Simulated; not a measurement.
# H₂ on a two-dimensional sheet of C: a line through a two-coordinate scan, part 2 of 2

One line of a two-coordinate grid on H₂ on a two-dimensional sheet of C (8 atoms of substrate and one adsorbate in a 2 × 2 cell): height of the H2 axis above the plane of C1 is varied, at distance H9-H10 = 0.919 Å.

DFT PBE+D3(BJ), scalar-relativistic, plane waves, PAW. The steps go on from the part before.

## Step 8: Grid point (0.919 Å, 2.60 Å)

Contents of input.yaml:

```yaml
crystal:
  lattice:
    - [4.9313048818, 0.0, 0.0]
    - [-2.4656524409, 4.2706353015, 0.0]
    - [0.0, 0.0, 18.0000331943]
  atoms:
    - { symbol: C, position: [0.3333333333, 0.1666666667, 0.2222236565] }
    - { symbol: C, position: [0.3333333333, 0.6666666667, 0.2222236565] }
    - { symbol: C, position: [0.8333333333, 0.1666666667, 0.2222236565] }
    - { symbol: C, position: [0.8333333333, 0.6666666667, 0.2222236565] }
    - { symbol: C, position: [0.1666666667, 0.3333333333, 0.2222218124] }
    - { symbol: C, position: [0.1666666667, 0.8333333333, 0.2222218124] }
    - { symbol: C, position: [0.6666666667, 0.3333333333, 0.2222218124] }
    - { symbol: C, position: [0.6666666667, 0.8333333333, 0.2222218124] }
    - { symbol: H, position: [0.6962023835, 0.3037976165, 0.3666678346] }
    - { symbol: H, position: [0.8037976165, 0.1962023835, 0.3666678346] }
basis:
  ecutwfc: 420
kpoints:
  mp_grid: { grid: [6, 6, 1] }
hamiltonian:
  xc: pbe
  pseudopotentials: { kind: paw, paw: { folder: soft_1 } }
  dispersion: d3bj
scf:
  occupations: { method: gaussian, width: 0.1 }
output:
  forces: true
  eigenvalues: true
  write_density: true
  write_potential: true
  elf: true
  volumetric_format: npy
efield:
  axis: 3
  dipole_correction: true
  ramp_width: 0.04
```

Run with:

```console
dft run input.yaml --threads 1 --pin off --max-ram 3072MiB --backend cpu --events-out ev --progress --plain --runs-dir out
```

The program printed:

```text
[... 32 lines left out ...]
SCF 1 converged in 6 iterations: F = -2039.656021 eV  dr2 = 8.51e-8
WARN: The output density's exchange-correlation potential varies sharply where the density is thin. Do not read a vacuum level from v_tot or v_xc, or from such a field of the output density. On a cell that repeats whose density bears no net charge and no dipole along the vacuum's axis use v_es (v_loc + v_h of the components); under efield.dipole_correction with no amplitude use v_es + v_field, which holds any external_charges[].barrier, or the levels of the report's work_function block, which leave it out; under a non-zero efield.amplitude the vacuum is tilted and has no level; on a cell that repeats and bears such a dipole with no correction it is tilted too, and efield.dipole_correction with no amplitude gives each side of its ramp a level where efield: is served; in a cell that repeats whose density bears a net charge (total_charge, or a fill off its count) it is curved and has none; of a slab under crystal.periodic whose density bears no net charge use v_es, which has a level on each side, short of where the two are joined; of another it falls or rises all the way out and has none; of a slab beside external_charges read slab_vacuum_level instead, which it has where they leave it neutral. The grid or the basis barely resolves most such structure, and the values can differ between equally converged runs; as a rule a tighter scf.convergence.dr2_threshold does not remove it. Where the density itself ripples (under the LDA too) a higher basis.ecutwfc lessens it. The files hold the spikes' plane waves up to the density's cutoff. Files: v_tot_of_output_density and the like, and their columns of v_z.tsv (output.write_potential); v_xc_of_output_density and the like, and their columns of v_comp_z.tsv (output.write_potential_components). Measured: with its Gaussian average of σ = 0.25 Å subtracted twice, the exchange-correlation potential is over 0.1 eV at 1482 of the grid points where the equally averaged density (valence and model cores) is under 1e-3 e/Å³, and 0.988 eV at the most among them, at an averaged density of 9.8e-4 e/Å³. The input density's (outcome.potential() and, of a run that writes arrays, v_tot and v_xc) is over 0.1 eV, so measured, at 5116 points of its own thin density, 0.993 eV at the most. See output.write_potential in the manual, Limitations
SCF converged after 6 iterations
Free energy (F): -2039.656021 eV
Harris-Foulkes:  -2039.656020 eV  (|F-HF|=4.49e-7)
Internal energy: -2039.649889 eV  (E = F + TS)
E sigma→0 (E₀):  -2039.652955 eV
Entropy (-TS):   -0.006132 eV (-0.613 meV/atom)
Fermi energy:    -2.133200 eV
Dipole field:    D = -0.010139 V/Å  (p = -0.021241 e·Å, saw-weighted, corrected)
Work function:   Φ+ = 4.4545 eV   Φ− = 4.2719 eV
Levels:          The Fermi level and band energies are counted from a zero that moves with the ramp; work functions are not
--- Per-component energies (eV) ---
  E_band       = -375.548054
  E_kinetic    = 731.759462
  E_local      = -12138.851187  (includes V_loc(G=0)·N_el)
  E_nonlocal   = 188.633983
  E_hartree    = 5695.495303
  E_xc         = -392.042758
  E_vxc        = -483.635476  (∫ρ·V_xc dr)
  E_paw        = -801.828682  (= ΣΔE_a)
  E_vpaw       = -64.042194  (= ΣTr[D̂ρ^β])
  E_aug_tail   = -0.001675  (compensation charges beyond the density's cutoff)
  E_efield     = 0.000108  (sawtooth field / dipole correction)
  E_vefield    = -0.395215  (∫n·V_field dr)
  E_ewald      = 4678.023130
  E_disp       = -0.837573  (pairwise vdW)
  E_smearing   = -0.006132  (= −TS)
  E_closure    = -0.000000  (closes the sum)
  Σ components = -2039.656021   (vs F -2039.656021, Δ=0.00e0)
--- Forces (eV/Å), atoms counted from 1 ---
  atom   1  C      0.06662339     0.00422479    -0.00253225
  atom   2  C      0.01619440    -0.00934984     0.03712863
  atom   3  C      0.02090402    -0.01206894    -0.18848856
  atom   4  C      0.02965292    -0.05980995    -0.00253225
  atom   5  C     -0.06662339    -0.00422479    -0.00253225
  atom   6  C     -0.01619440     0.00934984     0.03712863
  atom   7  C     -0.02090402     0.01206894    -0.18848856
  atom   8  C     -0.02965292     0.05980995    -0.00253225
  atom   9  H      2.93375952    -1.69380685     0.15614534
  atom  10  H     -2.93375952     1.69380685     0.15614534
  max |Σ_I F_I| component: 5.58e-4 eV/Å
--- Band table (eV; the first three rows and the last of 13) ---
  k-point 0: bands = ["-21.6530", "-16.4120", "-16.4078", "-16.4070", "-15.3768", "-15.3760", "-15.3712", "-9.8691", "-8.5577", "-8.5559", "-8.5553", "-7.3736", "-5.1650", "-5.1640", "-4.5097", "-4.4945", "-4.4287", "-0.4981", "-0.4676", "-0.4507", "1.4862", "2.0273", "2.6447", "3.3835", "3.8035", "3.9474", "5.2528"]
  k-point 1: bands = ["-21.4891", "-17.6735", "-16.8064", "-16.8057", "-14.7100", "-14.7089", "-13.8667", "-9.6783", "-9.0400", "-9.0395", "-8.3934", "-7.3711", "-5.8163", "-5.5039", "-5.2896", "-4.6168", "-4.5594", "-0.2061", "-0.1760", "0.6086", "1.6759", "2.1381", "2.7133", "3.2874", "4.0281", "4.1627", "5.3357"]
  k-point 2: bands = ["-20.9991", "-19.0699", "-17.2231", "-17.2228", "-13.5404", "-13.5398", "-11.7642", "-10.1837", "-10.1833", "-9.1200", "-7.9183", "-7.4745", "-7.4409", "-6.5640", "-6.2984", "-4.8053", "-4.7344", "0.3613", "0.3881", "1.8409", "2.4796", "2.7796", "3.1500", "3.6431", "4.3726", "4.6822", "4.9967"]
  k-point 12: bands = ["-20.1915", "-20.1860", "-17.3715", "-17.3706", "-12.6657", "-12.6630", "-11.0920", "-11.0893", "-9.5611", "-9.5563", "-8.3735", "-8.0403", "-7.1824", "-7.1796", "-7.0467", "-4.8752", "-4.7790", "0.5939", "0.6841", "1.1807", "3.4856", "3.5951", "3.9858", "4.4001", "4.6977", "5.0900", "5.0920"]
```

Run time: 14 s. Hardware: 1 thread of Arm Neoverse V2, shared host; peak memory 0.47 GiB.

Read from this run: work function 4.45 eV (top face), 4.27 eV (bottom face); gap on the mesh 0.03 eV, too small against the smearing to count; dipole along +c -0.021 e·Å per cell.

Plane-averaged electrostatic potential energy of an electron across the slab, counted from the Fermi level:

z (Å), V (eV) and a bar:
```
     0.00       4.27 ##############################
     0.29       4.27 ##############################
     0.58       4.27 ##############################
     0.86       4.27 ##############################
     1.15       4.27 ##############################
     1.44       4.26 ##############################
     1.73       4.24 ##############################
     2.02       4.20 ##############################
     2.30       4.06 ##############################
     2.59       3.70 #############################
     2.88       2.70 ############################
     3.17       0.06 ##########################
     3.46      -8.03 ##################
     3.74     -20.88 #####
     4.03     -25.87 
     4.32     -18.32 #######
     4.61      -5.42 ####################
     4.90       0.85 ##########################
     5.18       2.98 #############################
     5.47       3.74 #############################
     5.76       3.92 #############################
     6.05       3.70 #############################
     6.34       2.69 ############################
     6.62       1.90 ###########################
     6.91       2.99 #############################
     7.20       3.93 #############################
     7.49       4.25 ##############################
     7.78       4.37 ##############################
     8.06       4.42 ##############################
     8.35       4.44 ##############################
     8.64       4.45 ##############################
     8.93       4.45 ##############################
     9.22       4.45 ##############################
     9.50       4.45 ##############################
     9.79       4.45 ##############################
    10.08       4.45 ##############################
    10.37       4.45 ##############################
    10.66       4.45 ##############################
    10.94       4.45 ##############################
    11.23       4.45 ##############################
    11.52       4.45 ##############################
    11.81       4.45 ##############################
    12.10       4.45 ##############################
    12.38       4.45 ##############################
```

Axes a, b and c in the maps are those of this run's conventional cell (a, b, c = 4.931, 8.541, 18.000 Å).

Density in a lattice plane of the grid's cell (edges 8.54 and 18.00 Å, at 0.000 of the third edge), which holds C and H.

Ten even steps from ' ' (0.00 e/Å³) to '@' (1.37 e/Å³):
```
                        
                        
                        
  ==@@@@@@==  ==@@@@@@==
  --%%##%%--  --%%##%%--
                        
                --++--  
                ..::..  
                        
                        
                        
                        
                        
                        
                        
                        
                        
                        
                        
                        
```
Columns run along the first of these edges and rows up along the second, over one cell in 12 and 20 even steps from the bottom left corner. Atoms in the plane (fractional): C at (0.33, 0.78), C at (0.83, 0.78), C at (0.17, 0.78), C at (0.67, 0.78), H at (0.70, 0.63), H at (0.80, 0.63).

ELF in the same plane.

Ten even steps from ' ' (0.00) to '@' (1.00):
```
                        
                        
  ..------..  ..------..
  ==--@@--==  ==--%%--==
  ====%%====  ==++%%====
  ..--::--..            
              ++@@@@@@++
              @@@@@@@@@@
              %%@@@@@@%%
                ++%%++  
                        
                        
                        
                        
                        
                        
                        
                        
                        
                        
```
Columns run along the first of these edges and rows up along the second, over one cell in 12 and 20 even steps from the bottom left corner. Atoms in the plane (fractional): C at (0.33, 0.78), C at (0.83, 0.78), C at (0.17, 0.78), C at (0.67, 0.78), H at (0.70, 0.63), H at (0.80, 0.63).

Both are smooth fields of the valence electrons: close to the nuclei they are not physical.

Maxima of ELF outside the ion cores: 1.00 outside the outer layer, 1.1 Å from H; 1.00 beside H, off the lines to its neighbours, 1.1 Å from H; 1.00 at H.

## Step 9: Grid point (0.919 Å, 3.00 Å)

Changes to input.yaml since step 8:

```diff
@@ -14,4 +14,4 @@
     - { symbol: C, position: [0.6666666667, 0.8333333333, 0.2222218124] }
-    - { symbol: H, position: [0.6962023835, 0.3037976165, 0.3666678346] }
-    - { symbol: H, position: [0.8037976165, 0.1962023835, 0.3666678346] }
+    - { symbol: H, position: [0.6962023835, 0.3037976165, 0.3888900159] }
+    - { symbol: H, position: [0.8037976165, 0.1962023835, 0.3888900159] }
 basis:
```

Run with:

```console
dft run input.yaml --threads 1 --pin off --max-ram 3072MiB --backend cpu --events-out ev --progress --plain --runs-dir out
```

The program printed, shortened:

```text
[...]
WARN: The output density's exchange-correlation potential varies sharply where the density is thin. Do not read a vacuum level from v_tot or v_xc, or from such a field of the output density. On a cell that repeats whose density bears no net charge and no dipole along the vacuum's axis use [...]
SCF converged after 7 iterations
Free energy (F): -2039.711172 eV
[...]
E sigma→0 (E₀):  -2039.708042 eV
Entropy (-TS):   -0.006260 eV (-0.626 meV/atom)
Fermi energy:    -2.065504 eV
Dipole field:    D = -0.003955 V/Å  (p = -0.008285 e·Å, saw-weighted, corrected)
Work function:   Φ+ = 4.3234 eV   Φ− = 4.2522 eV
Levels:          The Fermi level and band energies are counted from a zero that moves with the ramp; work functions are not
[...]
--- Forces (eV/Å), atoms counted from 1 ---
  atom   1  C      0.02486158     0.00284678     0.00728160
  atom   2  C      0.00209025    -0.00120680     0.01897849
  atom   3  C     -0.00498865     0.00288020    -0.04557110
  atom   4  C      0.00996541    -0.02295414     0.00728160
  atom   5  C     -0.02486158    -0.00284678     0.00728160
  atom   6  C     -0.00209025     0.00120680     0.01897849
  atom   7  C      0.00498865    -0.00288020    -0.04557110
  atom   8  C     -0.00996541     0.02295414     0.00728160
[...]
--- Band table (eV; the first three rows and the last of 13) ---
  k-point 0: bands = ["-21.5911", "-16.3500", "-16.3472", "-16.3449", "-15.3155", "-15.3141", "-15.3121", "-9.7292", "-8.4972", "-8.4963", "-8.4956", "-7.4730", "-5.1049", "-5.1047", "-4.4317", "-4.4298", "-4.4091", "-0.3995", "-0.3903", "-0.3846", "1.4760", "1.9770", "2.6140", "3.2716", [...]
[...]
```

It took 13 s on 1 thread of Arm Neoverse V2, shared host; peak memory 0.47 GiB.

From the log: work function 4.32 eV (top face), 4.25 eV (bottom face); gap on the mesh 8 meV, too small against the smearing to count; dipole along +c -0.008 e·Å per cell.

The maps below are laid out on this run's own conventional cell (a, b, c = 4.931, 8.541, 18.000 Å).

Density in a lattice plane of the grid's cell (edges 8.54 and 18.00 Å, at 0.000 of the third edge), which holds C and H.

Ten even steps from '0' (0.00 e/Å³) to '9' (1.37 e/Å³):
```
000000000000
000000000000
000000000000
049994049994
038783038783
000000000000
000000000100
000000004740
000000000000
000000000000
000000000000
000000000000
000000000000
000000000000
000000000000
000000000000
000000000000
000000000000
000000000000
000000000000
```
Columns run along the first of these edges and rows up along the second, over one cell in 12 and 20 even steps from the bottom left corner. Atoms in the plane (fractional): C at (0.33, 0.78), C at (0.83, 0.78), C at (0.17, 0.78), C at (0.67, 0.78), H at (0.70, 0.61), H at (0.80, 0.61).

ELF in the same plane.

Values, 12 rows by 6 columns:
```
0.00 0.01 0.01 0.00 0.01 0.01
0.02 0.57 0.57 0.02 0.57 0.57
0.03 0.50 0.50 0.03 0.50 0.50
0.00 0.03 0.03 0.00 0.26 0.26
0.05 0.00 0.00 0.06 1.00 0.99
0.00 0.00 0.00 0.00 1.00 0.99
0.00 0.00 0.00 0.00 0.00 0.00
0.00 0.00 0.00 0.00 0.00 0.00
0.00 0.00 0.00 0.00 0.00 0.00
0.00 0.00 0.00 0.00 0.00 0.00
0.00 0.00 0.00 0.00 0.00 0.00
0.00 0.00 0.00 0.00 0.00 0.00
```
Columns run along the first of these edges and rows up along the second, over one cell in 6 and 12 even steps from the bottom left corner. Atoms in the plane (fractional): C at (0.33, 0.78), C at (0.83, 0.78), C at (0.17, 0.78), C at (0.67, 0.78), H at (0.70, 0.61), H at (0.80, 0.61).

Both are smooth fields of the valence electrons: close to the nuclei they are not physical.

Maxima of ELF outside the ion cores: 1.00 outside the outer layer, 1.3 Å from H; 1.00 beside H, off the lines to its neighbours, 1.1 Å from H; 1.00 at H.

## Step 10: Grid point (0.919 Å, 3.60 Å)

Changes to input.yaml since step 9:

```diff
@@ -14,4 +14,4 @@
     - { symbol: C, position: [0.6666666667, 0.8333333333, 0.2222218124] }
-    - { symbol: H, position: [0.6962023835, 0.3037976165, 0.3888900159] }
-    - { symbol: H, position: [0.8037976165, 0.1962023835, 0.3888900159] }
+    - { symbol: H, position: [0.6962023835, 0.3037976165, 0.4222232877] }
+    - { symbol: H, position: [0.8037976165, 0.1962023835, 0.4222232877] }
 basis:
@@ -29,6 +29,2 @@
   eigenvalues: true
-  write_density: true
-  write_potential: true
-  elf: true
-  volumetric_format: npy
 efield:
```

Run with:

```console
dft run input.yaml --threads 1 --pin off --max-ram 3072MiB --backend cpu --events-out ev --progress --plain --runs-dir out
```

The program printed, shortened:

```text
[...]
SCF converged after 7 iterations
Free energy (F): -2039.694483 eV
[...]
E sigma→0 (E₀):  -2039.691349 eV
Entropy (-TS):   -0.006269 eV (-0.627 meV/atom)
Fermi energy:    -2.031620 eV
Dipole field:    D = -0.000666 V/Å  (p = -0.001396 e·Å, saw-weighted, corrected)
Work function:   Φ+ = 4.2563 eV   Φ− = 4.2443 eV
Levels:          The Fermi level and band energies are counted from a zero that moves with the ramp; work functions are not
[...]
--- Forces (eV/Å), atoms counted from 1 ---
  atom   1  C      0.00624960     0.00059167     0.00678712
  atom   2  C     -0.00096886     0.00055937     0.00805196
  atom   3  C     -0.00428936     0.00247646     0.00201644
  atom   4  C      0.00261240    -0.00570815     0.00678712
  atom   5  C     -0.00624960    -0.00059167     0.00678712
  atom   6  C      0.00096886    -0.00055937     0.00805196
  atom   7  C      0.00428936    -0.00247646     0.00201644
  atom   8  C     -0.00261240     0.00570815     0.00678712
[...]
--- Band table (eV; the first three rows and the last of 13) ---
  k-point 0: bands = ["-21.5607", "-16.3183", "-16.3171", "-16.3159", "-15.2846", "-15.2839", "-15.2831", "-9.6643", "-8.4668", "-8.4665", "-8.4662", "-7.5265", "-5.0750", "-5.0750", "-4.3957", "-4.3945", "-4.3902", "-0.3525", "-0.3505", "-0.3497", "1.3984", "1.9489", "2.4335", "3.1698", [...]
[...]
```

Run time: 8.9 s. Hardware: 1 thread of Arm Neoverse V2, shared host; peak memory 0.45 GiB.

From the log: work function 4.26 eV; gap on the mesh 1 meV, too small against the smearing to count.

## Step 11: Results

The summary covers parts 1 to 2.

| height of the H2 axis above the plane of C1 (Å) | step | energy (eV) | slope (eV per Å) | band gap on the k-mesh (eV) | dipole moment (e·Å) |
| --- | --- | --- | --- | --- | --- |
| 0.77 | 3 | 11.3 | −44.1 | 0.11 | 0.122 |
| 1.09 | 4 | 5.3 | −5.8 | 0.00 | 0.115 |
| 1.41 | 5 | 3.6 | −7.7 | 0.19 | −0.052 |
| 1.73 | 6 | 1.6 | −4.5 | 0.56 | −0.077 |
| 2.05 | 7 | 0.6 | −1.9 | 0.19 | −0.058 |
| 2.60 | 8 | 0.06 | −0.3 | 0.03 | −0.021 |
| 3.00 | 9 | 0.0 | 0.0 | 0.01 | −0.008 |
| 3.60 | 10 | 0.017 | 0.0 | 0.00 | −0.001 |

Energies count from the lowest point of the line. Slopes come from the forces (and the stress, where the cell changes), not from differences of energies.

Of the points computed the energy is lowest at 3.00 Å. The highest point computed, at 0.77 Å, lies 11.3 eV above the lowest. The gap on the mesh reads zero on part of the line; semilocal functionals close small gaps early. This is one cut through a surface in two coordinates; the map's lowest point lies off it. The gap on the mesh closes on part of the grid. The runs have no spin polarisation; an open-shell atom or a torn bond's fragment regains its moment more than about 2.3 Å from its partners, so points where that holds lie too high, by up to some tenths of an eV; an intact closed-shell molecule is not affected. Where forces pass 15 eV/Å atoms stand far too close, the PAW spheres overlap strongly and those numbers are rough.
